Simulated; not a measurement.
# MnZn: from a guess to a relaxed structure, part 2 of 3

Aim: relax a trial structure of MnZn and see where it ends.

DFT PBE, scalar-relativistic, plane waves, PAW. The steps go on from the part before.

## (4) Full relaxation

The end of the coarse run is made exact in the group found at a tolerance of 0.06 Å and reduced to its primitive cell.

Input file input.yaml:

```yaml
crystal:
  lattice:
    - [0.0, 2.5355584115, 2.5355584115]
    - [2.5355584115, 0.0, 2.5355584115]
    - [2.5355584115, 2.5355584115, 0.0]
  atoms:
    - { symbol: Mn, position: [0.5, 0.5, 0.5], spin: 3.71 }
    - { symbol: Zn, position: [0.0, 0.0, 0.0] }
basis:
  ecutwfc: 420
kpoints:
  mp_grid: { grid: [18, 18, 18] }
hamiltonian:
  xc: pbe
scf:
  occupations: { method: gaussian, width: 0.1 }
output:
  forces: true
  stress: true
  eigenvalues: true
  populations: true
  write_density: true
  write_potential: true
  elf: true
  volumetric_format: npy
magnetization:
  spin_polarized: true
relax:
  adjacent_minimum: "off"
  f_tol: 0.01
  max_steps: 80
  cell: { stress_tol: 0.05 }
```

Launch:

```console
$ dft run input.yaml --threads 1 --pin off --max-ram 2560MiB --backend cpu --events-out ev --progress --plain --runs-dir out
```

The log of the run:

```text
Warning: RAYON_NUM_THREADS=1 ignored (pool sized by the plan → 1); use --threads N
[... 9 set-up lines as earlier in the session ...]
Crystal: 2 atoms, lattice volume = 32.602 Å³
Basis set: ecut = 420 eV, 609 PW (Γ), exchange–correlation on 48×48×48 points (8 copies of the dense FFT grid, shifted against one another)
Bands: 20, of which v1, the nominal top of the filled ones, is band 14 counted from 1 (13 counted from 0)
Symmetry: 48 space group operations
Space group: Fm-3m (ITA 225), of the structure as read, at distance tolerance 3.2e-5 Å
Magnetic group: BNS 225.116 (UNI 1618), of the structure as read, at distance tolerance 3.2e-5 Å
k-points: 195 of 5832
[... 6 set-up lines as earlier in the session ...]
Starting moments: Σ|m| = 3.71 μB on 1 of 2 sites
[... 2 set-up lines as earlier in the session ...]
SCF iter   1: F=—  HF=-7216.344792 eV  |F-HF|=—  |Δ(HF+E_count)|=         —  Δρ=3.39e-2 (↑3.16e-2 ↓3.39e-2)  dr2=9.69e-1  dr2_m=5.94e-2  M=3.646 μB ∫|m|=3.797 μB  β_m=0.30  ethr=3.10e-3  ⟨swp⟩=5.4  Hψ=31830  notcnv=0
Mixer restart at iter 1: flushing history
preconditioner: auto → Kerker (q_TF=auto, 2.644 Å⁻¹)  [metal: Δε(μ)=0.000 eV  Ē_g=9.516 eV  σ=0.100 eV  W_gap=0.00  n_scr=14 (ndim 8)  ℏωp=28.3 eV  f_vac=0.000  D(μ)=1.91/eV (n_scr^D=14)]
spin=Collinear: Kerker preconditioning applied to the charge; magnetization (m = ρ↑ − ρ↓) channel mixes plain (no charge-response kernel on spin).
SCF iter   2: F=—  HF=-7216.435964 eV  |F-HF|=—  |Δ(HF+E_count)|=   9.12e-2  Δρ=1.80e-2 (↑1.80e-2 ↓1.38e-2)  dr2=2.61e-1  dr2_m=2.90e-2  M=3.615 μB ∫|m|=3.800 μB  β_m=0.39  ethr=3.10e-3  ⟨swp⟩=2.0  Hψ=16210  notcnv=0  defer=519
SCF iter   3: F=—  HF=-7216.641599 eV  |F-HF|=—  |Δ(HF+E_count)|=         —  Δρ=1.16e-2 (↑1.16e-2 ↓8.51e-3)  dr2=1.48e-1  dr2_m=7.68e-3  M=3.582 μB ∫|m|=3.816 μB  β_m=0.39  ethr=9.65e-4  ⟨swp⟩=2.0  Hψ=12330  notcnv=0  defer=523
Mixer restart at iter 3: flushing history
SCF iter   4: F=—  HF=-7216.694178 eV  |F-HF|=—  |Δ(HF+E_count)|=   5.26e-2  Δρ=6.51e-3 (↑6.51e-3 ↓6.31e-3)  dr2=7.18e-2  dr2_m=1.85e-3  M=3.536 μB ∫|m|=3.794 μB  β_m=0.70  ethr=5.48e-4  ⟨swp⟩=2.0  Hψ=10244  notcnv=0  defer=523
SCF iter   5: F=—  HF=-7216.730970 eV  |F-HF|=—  |Δ(HF+E_count)|=   3.68e-2  Δρ=4.70e-3 (↑2.82e-3 ↓4.70e-3)  dr2=1.68e-2  dr2_m=2.11e-3  M=3.452 μB ∫|m|=3.756 μB  β_m=0.75  ethr=2.66e-4  ⟨swp⟩=2.0  Hψ=16103  notcnv=0  defer=514
SCF iter   6: F=—  HF=-7216.728936 eV  |F-HF|=—  |Δ(HF+E_count)|=   2.03e-3  Δρ=4.25e-3 (↑4.25e-3 ↓3.75e-3)  dr2=8.68e-3  dr2_m=3.98e-4  M=3.432 μB ∫|m|=3.746 μB  β_m=0.69  ethr=6.22e-5  ⟨swp⟩=2.0  Hψ=14034  notcnv=0  defer=515
SCF iter   7: F=—  HF=-7216.727264 eV  |F-HF|=—  |Δ(HF+E_count)|=   1.67e-3  Δρ=1.92e-3 (↑1.92e-3 ↓1.64e-3)  dr2=1.79e-3  dr2_m=6.34e-5  M=3.436 μB ∫|m|=3.749 μB  β_m=0.84  ethr=3.22e-5  ⟨swp⟩=2.0  Hψ=13363  notcnv=0  defer=515
SCF iter   8: F=—  HF=-7216.726991 eV  |F-HF|=—  |Δ(HF+E_count)|=   2.73e-4  Δρ=3.74e-4 (↑3.74e-4 ↓3.63e-4)  dr2=8.32e-5  dr2_m=5.60e-7  M=3.440 μB ∫|m|=3.753 μB  β_m=0.68  ethr=6.63e-6  ⟨swp⟩=2.1  Hψ=11894  notcnv=0  defer=523
SCF iter   9: F=—  HF=-7216.726957 eV  |F-HF|=—  |Δ(HF+E_count)|=   3.36e-5  Δρ=6.32e-5 (↑6.32e-5 ↓5.79e-5)  dr2=1.93e-6  dr2_m=6.75e-8  M=3.439 μB ∫|m|=3.753 μB  β_m=0.84  ethr=3.08e-7  ⟨swp⟩=2.3  Hψ=10712  notcnv=0  defer=523
SCF iter  10: F=—  HF=-7216.726958 eV  |F-HF|=—  |Δ(HF+E_count)|=   6.08e-7  Δρ=2.36e-5 (↑2.36e-5 ↓1.50e-5)  dr2=1.82e-7  dr2_m=2.29e-8  M=3.439 μB ∫|m|=3.753 μB  β_m=0.92  ethr=7.16e-9  ⟨swp⟩=2.5  Hψ=12419  notcnv=0  defer=523
SCF iter  11: F=—  HF=-7216.726958 eV  |F-HF|=—  |Δ(HF+E_count)|=   5.32e-9  Δρ=6.40e-6 (↑6.40e-6 ↓6.30e-6)  dr2=5.09e-8  dr2_m=7.42e-11  M=3.439 μB ∫|m|=3.753 μB  β_m=0.96  ethr=6.75e-10  ⟨swp⟩=2.0  Hψ=11512  notcnv=0  defer=523
SCF iter  12: F=-7216.726958 eV  HF=-7216.726958 eV  |F-HF|=1.10e-8  |Δ(HF+E_count)|=   4.05e-9  Δρ=3.34e-6 (↑2.84e-6 ↓3.34e-6)  dr2=1.28e-8  dr2_m=6.16e-11  M=3.439 μB ∫|m|=3.753 μB  ethr=1.88e-10  ⟨swp⟩=9.5  Hψ=46237  notcnv=0
SCF 1 converged in 12 iterations: F = -7216.726958 eV  dr2 = 1.28e-8
relax step   1: F+E_penalty+E_count = -7216.72695785 eV  Δ(F+E_penalty+E_count) = +0.000e0 eV  max|allowed force component| = 6.202e-29 eV/Å  Δτ_max = 0.0000 Å  P = -0.266 GPa  Ω = 32.602 Å³  (12 SCF iters, dr2 threshold 1.00e-7 eV, accepted)
Crystal: 2 atoms, lattice volume = 32.531 Å³
Initial density: handed on by an earlier stage of this run
Starting moments: Σ|m| = 3.71 μB on 1 of 2 sites; this step starts from the density that it was given
Initial wavefunctions: those handed on with the density
iter 1 solved again at ethr=6.54e-8 eV; its pass at ethr=3.10e-3 eV (dr2=1.77e-5 eV) is discarded
SCF iter   1: F=—  HF=-7216.727077 eV  |F-HF|=—  |Δ(HF+E_count)|=         —  Δρ=2.93e-4 (↑2.93e-4 ↓1.78e-4)  dr2=1.56e-5  dr2_m=1.23e-5  M=3.437 μB ∫|m|=3.749 μB  β_m=0.65  ethr=6.54e-8  ⟨swp⟩=2.0  Hψ=39315  notcnv=0
preconditioner: auto → none  [metal: Δε(μ)=0.004 eV  Ē_g=10.383 eV  σ=0.100 eV  W_gap=0.02  n_scr=8 (ndim 8)  ℏωp=28.4 eV  f_vac=0.000  D(μ)=2.44/eV (n_scr^D=26)]
SCF iter   2: F=—  HF=-7216.727076 eV  |F-HF|=—  |Δ(HF+E_count)|=   1.65e-6  Δρ=1.42e-4 (↑1.19e-4 ↓1.42e-4)  dr2=1.30e-5  dr2_m=2.36e-7  M=3.437 μB ∫|m|=3.749 μB  β_m=0.38  ethr=5.76e-8  ⟨swp⟩=2.0  Hψ=12737  notcnv=0
SCF iter   3: F=—  HF=-7216.727073 eV  |F-HF|=—  |Δ(HF+E_count)|=   2.92e-6  Δρ=8.11e-5 (↑7.98e-5 ↓8.11e-5)  dr2=2.73e-7  dr2_m=1.86e-6  M=3.437 μB ∫|m|=3.749 μB  β_m=0.56  ethr=4.81e-8  ⟨swp⟩=2.1  Hψ=11613  notcnv=0
SCF iter   4: F=—  HF=-7216.727076 eV  |F-HF|=—  |Δ(HF+E_count)|=   3.37e-6  Δρ=3.29e-5 (↑3.00e-5 ↓3.29e-5)  dr2=1.36e-7  dr2_m=2.43e-7  M=3.436 μB ∫|m|=3.749 μB  β_m=0.73  ethr=1.01e-9  ⟨swp⟩=2.0  Hψ=12950  notcnv=0
SCF iter   5: F=—  HF=-7216.727077 eV  |F-HF|=—  |Δ(HF+E_count)|=   1.32e-6  Δρ=3.08e-5 (↑3.08e-5 ↓2.31e-5)  dr2=7.54e-7  dr2_m=1.13e-8  M=3.436 μB ∫|m|=3.748 μB  β_m=0.55  ethr=5.05e-10  ⟨swp⟩=2.0  Hψ=12085  notcnv=0
SCF iter   6: F=—  HF=-7216.727077 eV  |F-HF|=—  |Δ(HF+E_count)|=   1.01e-8  Δρ=3.13e-6 (↑3.13e-6 ↓2.49e-6)  dr2=2.14e-9  dr2_m=1.60e-9  M=3.436 μB ∫|m|=3.748 μB  β_m=0.72  ethr=5.05e-10  ⟨swp⟩=2.0  Hψ=13154  notcnv=0
SCF iter   7: F=-7216.727077 eV  HF=-7216.727077 eV  |F-HF|=2.98e-9  |Δ(HF+E_count)|=   6.03e-9  Δρ=2.55e-6 (↑1.34e-6 ↓2.55e-6)  dr2=4.08e-9  dr2_m=3.00e-10  M=3.436 μB ∫|m|=3.748 μB  ethr=7.93e-12  ⟨swp⟩=4.6  Hψ=38060  notcnv=0
SCF 2 converged in 7 iterations: F = -7216.727077 eV  dr2 = 4.08e-9
relax step   2: F+E_penalty+E_count = -7216.72707745 eV  Δ(F+E_penalty+E_count) = -1.196e-4 eV  max|allowed force component| = 4.227e-29 eV/Å  Δτ_max = 0.0000 Å  P = -0.115 GPa  Ω = 32.531 Å³  energy of the carried Pulay correction = +3.499e-5 eV  (7 SCF iters, dr2 threshold 1.77e-7 eV, accepted)
Crystal: 2 atoms, lattice volume = 32.478 Å³
iter 1 solved again at ethr=3.77e-8 eV; its pass at ethr=3.10e-3 eV (dr2=1.02e-5 eV) is discarded
SCF iter   1: F=—  HF=-7216.727123 eV  |F-HF|=—  |Δ(HF+E_count)|=         —  Δρ=2.19e-4 (↑2.19e-4 ↓1.35e-4)  dr2=8.88e-6  dr2_m=6.85e-6  M=3.434 μB ∫|m|=3.745 μB  β_m=0.65  ethr=3.77e-8  ⟨swp⟩=2.0  Hψ=39312  notcnv=0
preconditioner: auto → none  [metal: Δε(μ)=0.002 eV  Ē_g=10.394 eV  σ=0.100 eV  W_gap=0.01  n_scr=8 (ndim 8)  ℏωp=28.4 eV  f_vac=0.000  D(μ)=2.43/eV (n_scr^D=26)]
SCF iter   2: F=—  HF=-7216.727122 eV  |F-HF|=—  |Δ(HF+E_count)|=   7.95e-7  Δρ=1.08e-4 (↑8.92e-5 ↓1.08e-4)  dr2=7.34e-6  dr2_m=1.41e-7  M=3.434 μB ∫|m|=3.746 μB  β_m=0.38  ethr=3.29e-8  ⟨swp⟩=2.0  Hψ=12677  notcnv=0
SCF iter   3: F=—  HF=-7216.727120 eV  |F-HF|=—  |Δ(HF+E_count)|=   1.70e-6  Δρ=6.13e-5 (↑5.96e-5 ↓6.13e-5)  dr2=1.64e-7  dr2_m=1.05e-6  M=3.434 μB ∫|m|=3.745 μB  β_m=0.56  ethr=2.72e-8  ⟨swp⟩=2.1  Hψ=11634  notcnv=0
SCF iter   4: F=—  HF=-7216.727122 eV  |F-HF|=—  |Δ(HF+E_count)|=   1.97e-6  Δρ=2.47e-5 (↑2.37e-5 ↓2.47e-5)  dr2=8.01e-8  dr2_m=1.42e-7  M=3.433 μB ∫|m|=3.745 μB  β_m=0.71  ethr=6.09e-10  ⟨swp⟩=2.0  Hψ=12951  notcnv=0
SCF iter   5: F=—  HF=-7216.727123 eV  |F-HF|=—  |Δ(HF+E_count)|=   7.17e-7  Δρ=2.20e-5 (↑2.20e-5 ↓1.70e-5)  dr2=4.06e-7  dr2_m=5.23e-9  M=3.433 μB ∫|m|=3.745 μB  β_m=0.55  ethr=2.97e-10  ⟨swp⟩=2.0  Hψ=12084  notcnv=0
SCF iter   6: F=—  HF=-7216.727123 eV  |F-HF|=—  |Δ(HF+E_count)|=   3.64e-8  Δρ=2.34e-6 (↑2.34e-6 ↓1.84e-6)  dr2=1.25e-9  dr2_m=8.81e-10  M=3.433 μB ∫|m|=3.745 μB  β_m=0.72  ethr=2.97e-10  ⟨swp⟩=2.0  Hψ=13154  notcnv=0
SCF iter   7: F=-7216.727123 eV  HF=-7216.727123 eV  |F-HF|=1.62e-9  |Δ(HF+E_count)|=   3.26e-9  Δρ=1.87e-6 (↑9.94e-7 ↓1.87e-6)  dr2=2.22e-9  dr2_m=1.59e-10  M=3.433 μB ∫|m|=3.745 μB  ethr=4.63e-12  ⟨swp⟩=4.4  Hψ=37309  notcnv=0
SCF 3 converged in 7 iterations: F = -7216.727123 eV  dr2 = 2.22e-9
relax step   3: F+E_penalty+E_count = -7216.72712305 eV  Δ(F+E_penalty+E_count) = -4.560e-5 eV  max|allowed force component| = 3.175e-29 eV/Å  Δτ_max = 0.0000 Å  P = +0.002 GPa  Ω = 32.478 Å³  energy of the carried Pulay correction = +6.150e-5 eV  (7 SCF iters, dr2 threshold 3.30e-8 eV, accepted)
Initial wavefunctions: pseudopotential atomic-orbital guess (no wavefunctions were taken with the density)
iter 1 solved again at ethr=3.02e-8 eV; its pass at ethr=3.10e-3 eV (dr2=8.15e-6 eV) is discarded
SCF iter   1: F=—  HF=-7216.727060 eV  |F-HF|=—  |Δ(HF+E_count)|=         —  Δρ=4.81e-6 (↑3.85e-6 ↓4.81e-6)  dr2=7.87e-9  dr2_m=1.40e-9  M=3.433 μB ∫|m|=3.745 μB  β_m=0.65  ethr=3.02e-8  ⟨swp⟩=3.0  Hψ=56181  notcnv=0
preconditioner: auto → none  [metal: Δε(μ)=0.002 eV  Ē_g=10.396 eV  σ=0.100 eV  W_gap=0.01  n_scr=8 (ndim 8)  ℏωp=28.4 eV  f_vac=0.000  D(μ)=2.44/eV (n_scr^D=26)]
SCF iter   2: F=—  HF=-7216.727061 eV  |F-HF|=—  |Δ(HF+E_count)|=   1.08e-6  Δρ=4.82e-6 (↑4.42e-6 ↓4.82e-6)  dr2=1.47e-8  dr2_m=1.84e-10  M=3.433 μB ∫|m|=3.745 μB  β_m=0.50  ethr=2.92e-11  ⟨swp⟩=2.0  Hψ=12914  notcnv=0
SCF iter   3: F=—  HF=-7216.727061 eV  |F-HF|=—  |Δ(HF+E_count)|=   1.49e-9  Δρ=2.27e-6 (↑2.27e-6 ↓1.73e-6)  dr2=2.31e-9  dr2_m=4.32e-10  M=3.433 μB ∫|m|=3.745 μB  β_m=0.44  ethr=2.92e-11  ⟨swp⟩=2.0  Hψ=11511  notcnv=0
SCF iter   4: F=—  HF=-7216.727061 eV  |F-HF|=—  |Δ(HF+E_count)|=  7.99e-10  Δρ=9.94e-7 (↑5.73e-7 ↓9.94e-7)  dr2=1.81e-10  dr2_m=1.51e-10  M=3.433 μB ∫|m|=3.745 μB  β_m=0.72  ethr=8.54e-12  ⟨swp⟩=2.0  Hψ=10979  notcnv=0
SCF iter   5: F=—  HF=-7216.727061 eV  |F-HF|=—  |Δ(HF+E_count)|=   1.39e-9  Δρ=7.40e-7 (↑7.40e-7 ↓6.55e-7)  dr2=2.17e-11  dr2_m=1.34e-10  M=3.433 μB ∫|m|=3.745 μB  β_m=0.86  ethr=1.00e-12  ⟨swp⟩=2.0  Hψ=12566  notcnv=0
SCF iter   6: F=—  HF=-7216.727061 eV  |F-HF|=—  |Δ(HF+E_count)|=  5.28e-10  Δρ=4.62e-7 (↑3.62e-7 ↓4.62e-7)  dr2=1.64e-10  dr2_m=1.86e-12  M=3.433 μB ∫|m|=3.745 μB  β_m=0.80  ethr=1.00e-12  ⟨swp⟩=2.7  Hψ=12501  notcnv=0
SCF iter   7: F=—  HF=-7216.727061 eV  |F-HF|=—  |Δ(HF+E_count)|=  1.21e-10  Δρ=6.88e-8 (↑6.02e-8 ↓6.88e-8)  dr2=1.18e-13  dr2_m=1.20e-12  M=3.433 μB ∫|m|=3.745 μB  β_m=0.89  ethr=1.00e-12  ⟨swp⟩=2.4  Hψ=13002  notcnv=0
SCF iter   8: F=-7216.727061 eV  HF=-7216.727061 eV  |F-HF|=0.00e0  |Δ(HF+E_count)|=    0.00e0  Δρ=3.15e-8 (↑1.81e-8 ↓3.15e-8)  dr2=7.87e-13  dr2_m=2.23e-14  M=3.433 μB ∫|m|=3.745 μB  ethr=1.00e-12  ⟨swp⟩=3.4  Hψ=28400  notcnv=0
SCF 4 converged in 8 iterations: F = -7216.727061 eV  dr2 = 7.87e-13
relax step   4: F+E_penalty+E_count = -7216.72706067 eV  Δ(F+E_penalty+E_count) = +6.238e-5 eV  max|allowed force component| = 2.140e-29 eV/Å  Δτ_max = 0.0000 Å  P = +0.002 GPa  Ω = 32.478 Å³  stress off target by 1.86e-3 GPa  SCF on the basis re-selected at this cell (its energy is not comparable with the rows above)  (8 SCF iters)
basis re-selected at this cell: Δ(F+E_penalty+E_count) = +6.238e-5 eV, ΔP = +0.000 GPa vs the last step (what re-selecting the basis moved, of the pressure what is left beyond the Pulay correction that the steps carried, after the strain that the cell walked since its last selection, with what the two solves' SCF thresholds leave and, on support functions, any second-order correction that the steps lacked; it is no measure of the basis error at this ecutwfc). This SCF's stress stands 1.86e-3 GPa from its target on what of the cell is left free (relax.cell.stress_tol is 5.00e-2 GPa) and its largest allowed force component is 2.14e-29 eV/Å (relax.f_tol is 1.00e-2 eV/Å): within both
SCF converged after 8 iterations
Magnetization: 3.4329 μB (15.2164 up, 11.7836 down)
Absolute magnetization: 3.7428 μB (∫|ρ↑−ρ↓|, with the PAW one-centre terms)
Spin contamination: 0.1453 ħ² per cell (⟨S²⟩ above its minimum at these occupations)
Per-site moments (μB) at R_I (Å): [(3.3828923159920876, 1.0445817119244134), (-0.04187448808884257, 1.0445817119244134)]
Free energy (F): -7216.727061 eV
Harris-Foulkes:  -7216.727061 eV  (|F-HF|=0.00e0)
Internal energy: -7216.714882 eV  (E = F + TS)
E sigma→0 (E₀):  -7216.720971 eV
Entropy (-TS):   -0.012179 eV (-6.090 meV/atom)
Fermi energy:    11.248730 eV
--- Per-component energies (eV) ---
  E_band       = -234.961138
  E_kinetic    = 433.512036
  E_local      = -3699.346272  (includes V_loc(G=0)·N_el)
  E_nonlocal   = 857.173655
  E_hartree    = 1531.842155
  E_xc         = -249.773430
  E_vxc        = -195.806455  (∫ρ·V_xc dr)
  E_paw        = -3127.368357  (= ΣΔE_a)
  E_vpaw       = -694.178083  (= ΣTr[D̂ρ^β])
  E_aug_tail   = -0.000375  (compensation charges beyond the density's cutoff)
  E_ewald      = -2962.754293
  E_smearing   = -0.012179  (= −TS)
  E_closure    = -0.000000  (closes the sum)
  Σ components = -7216.727061   (vs F -7216.727061, Δ=0.00e0)
--- Forces (eV/Å), atoms counted from 1 ---
  atom   1  Mn     0.00000000    -0.00000000    -0.00000000
  atom   2  Zn    -0.00000000     0.00000000     0.00000000
  max |Σ_I F_I| component: 4.13e-29 eV/Å
--- Stress (GPa, compression-positive) ---
        0.001858       0.000000       0.000000
        0.000000       0.001858       0.000000
        0.000000      -0.000000       0.001858
  P = ⅓ Tr σ = 0.0019 GPa (0.019 kbar)
--- Band table (eV; the first three rows and the last of 390) ---
  k-point 0 ↑: bands = ["-69.5468", "-38.3030", "-38.3030", "-38.3030", "2.7666", "3.9126", "3.9126", "4.0700", "4.0700", "4.0700", "9.1104", "9.1104", "9.1104", "9.6474", "9.6474", "18.7591", "18.7591", "18.7591", "22.4850", "24.2025"]
  k-point 1 ↑: bands = ["-69.5468", "-38.3033", "-38.3030", "-38.3030", "2.8239", "3.9183", "3.9183", "4.0704", "4.0761", "4.0761", "9.0935", "9.1122", "9.1122", "9.6225", "9.6225", "18.3276", "18.7673", "18.7673", "22.2517", "24.2828"]
  k-point 2 ↑: bands = ["-69.5467", "-38.3044", "-38.3032", "-38.3032", "2.9942", "3.9346", "3.9346", "4.0728", "4.0944", "4.0944", "9.0438", "9.1139", "9.1139", "9.5557", "9.5557", "17.2767", "18.7941", "18.7941", "21.9765", "24.4073"]
  k-point 194 ↓: bands = ["-65.8277", "-34.6646", "-34.6631", "-34.6601", "3.9622", "4.0901", "4.1550", "4.1706", "4.3737", "7.8679", "9.9411", "10.3015", "10.9607", "13.0850", "13.4727", "13.6529", "13.9337", "14.6510", "23.5624", "23.5754"]
--- Relaxed structure (3 steps of the walk, 3 accepted, 1 SCFs on fresh bases) ---
  F+E_penalty+E_count = -7216.72706067 eV   max|allowed force component| = 2.140e-29 eV/Å   (the final SCF, on the basis selected at the relaxed cell)
  cell:  # Å, volume = 32.4777 Å³
    - [-1.4267073973966299e-33, 2.5323193016349412, 2.5323193016349412]
    - [2.5323193016349412, -9.68120686250162e-34, 2.5323193016349412]
    - [2.5323193016349412, 2.5323193016349412, 2.5476537345891476e-34]
  atoms:
    - { symbol: Mn, position: [0.5, 0.5, 0.5] }
    - { symbol: Zn, position: [3.7088298877204186e-38, -1.4835319536035275e-37, -4.945106516239451e-38] }
--- Löwdin populations: 2 sites ---
  site symbol       q [e]    m [muB]
     0     Mn     15.0189     3.6379
     1     Zn     11.2661    -0.0447
  spilling = 0.026484 (of n_electrons = 27.000000)
```

Run time: 49 s. Hardware: 1 thread of AMD EPYC 7B13 (Zen 3), shared host; peak memory 0.57 GiB.

The steps of the relaxation:

| step | energy from step 1 (eV/cell) | largest force component (eV/Å) | pressure (GPa) | volume (Å³) |
| --- | --- | --- | --- | --- |
| 1 | 0.0000 | 0.0000 | -0.27 | 32.60 |
| 2 | -0.0001 | 0.0000 | -0.11 | 32.53 |
| 3 | -0.0002 | 0.0000 | 0.00 | 32.48 |
| 4 | -0.0001 | 0.0000 | 0.00 | 32.48 |

Step 1 is the start. Step 4 repeats the geometry before it on a plane-wave basis chosen anew for that cell, so its energy need not be comparable with the rows above.

Lengths and angles in the start's conventional setting:

|  | before | after | change |
| --- | --- | --- | --- |
| a (Å) | 5.071 | 5.065 | -0.1 % |
| b (Å) | 5.071 | 5.065 | -0.1 % |
| c (Å) | 5.071 | 5.065 | -0.1 % |
| volume (Å³/atom) | 16.30 | 16.24 | -0.4 % |
| shortest distance (Å) | 2.536 | 2.532 | -0.1 % |
| space group (0.01 Å) | Fm-3m | Fm-3m | same |

The run keeps the 48 symmetry operations of the start, so it could not have lowered the symmetry.

Site by site:

```csv
atom,moment in the atom's sphere (μB),Löwdin electrons
Mn1,3.38,15.02
Zn2,-0.04,11.27
```

The Löwdin counts miss 0.72 of the 27 electrons, which the atomic orbitals do not span, so they are no charges.

The maps below are laid out on this run's own conventional cell (a, b, c = 5.065, 5.065, 5.065 Å).

Density in a lattice plane of the grid's cell (edges 5.06 and 5.06 Å, at 0.000 of the third edge), which holds Mn and Zn.

Ten even steps from '0' (0.13 e/Å³) to '9' (45.53 e/Å³):
```
531000000013431000000013
100000000001110000000000
000000000000000000000000
000000000000000000000000
000000000000000000000000
000000000000000000000000
000000000000000000000000
110000000000100000000001
431000000013531000000013
642000000016961000000024
431000000013531000000013
110000000000100000000001
000000000000000000000000
000000000000000000000000
000000000000000000000000
000000000000000000000000
000000000000000000000000
100000000001110000000000
531000000013431000000013
961000000024642000000016
```
Columns run along the first of these edges and rows up along the second, over one cell in 24 and 20 even steps from the bottom left corner. Atoms in the plane (fractional): Mn at (0.00, 0.50), Mn at (0.50, 1.00), Zn at (0.00, 0.00), Zn at (0.50, 0.50).

ELF in the same plane.

Ten even steps from '0' (0.00) to '9' (0.90):
```
000123222478987422232100
001223321346764312332210
222223321123332112332222
222333322212221222333322
223333333332223333333332
221222333322222333322212
332112332222222223321123
764312332210001223321346
987422232100000123222478
998522232100000123222589
987422232100000123222478
764312332210001223321346
332112332222222223321123
221222333322222333322212
223333333332223333333332
222333322212221222333322
222223321123332112332222
001223321346764312332210
000123222478987422232100
000123222589998522232100
```
Columns run along the first of these edges and rows up along the second, over one cell in 24 and 20 even steps from the bottom left corner. Atoms in the plane (fractional): Mn at (0.00, 0.50), Mn at (0.50, 1.00), Zn at (0.00, 0.00), Zn at (0.50, 0.50).

Both are smooth fields of the valence electrons: close to the nuclei they are not physical.

Spin density (up less down) in a lattice plane of the grid's cell (edges 5.06 and 5.06 Å, at 0.000 of the third edge), which holds Mn and Zn.

Values in e/Å³, 12 rows by 12 columns:
```
 0.03  0.00 -0.01  0.02  0.17  1.06  2.41  1.06  0.17  0.02 -0.01  0.00
-0.01 -0.01 -0.01  0.00  0.05  0.17  0.24  0.17  0.05  0.00 -0.01 -0.01
 0.03  0.02  0.00  0.00  0.00  0.02  0.03  0.02  0.00  0.00  0.00  0.02
 0.24  0.17  0.05  0.00 -0.01 -0.01 -0.01 -0.01 -0.01  0.00  0.05  0.17
 2.41  1.06  0.17  0.02 -0.01  0.00  0.03  0.00 -0.01  0.02  0.17  1.06
 7.13  2.41  0.24  0.03 -0.01  0.03  0.20  0.03 -0.01  0.03  0.24  2.41
 2.41  1.06  0.17  0.02 -0.01  0.00  0.03  0.00 -0.01  0.02  0.17  1.06
 0.24  0.17  0.05  0.00 -0.01 -0.01 -0.01 -0.01 -0.01  0.00  0.05  0.17
 0.03  0.02  0.00  0.00  0.00  0.02  0.03  0.02  0.00  0.00  0.00  0.02
-0.01 -0.01 -0.01  0.00  0.05  0.17  0.24  0.17  0.05  0.00 -0.01 -0.01
 0.03  0.00 -0.01  0.02  0.17  1.06  2.41  1.06  0.17  0.02 -0.01  0.00
 0.20  0.03 -0.01  0.03  0.24  2.41  7.13  2.41  0.24  0.03 -0.01  0.03
```
Columns run along the first of these edges and rows up along the second, over one cell in 12 and 12 even steps from the bottom left corner. Atoms in the plane (fractional): Mn at (0.00, 0.50), Mn at (0.50, 1.00), Zn at (0.00, 0.00), Zn at (0.50, 0.50).

(Part 2 of 3 ends here.)
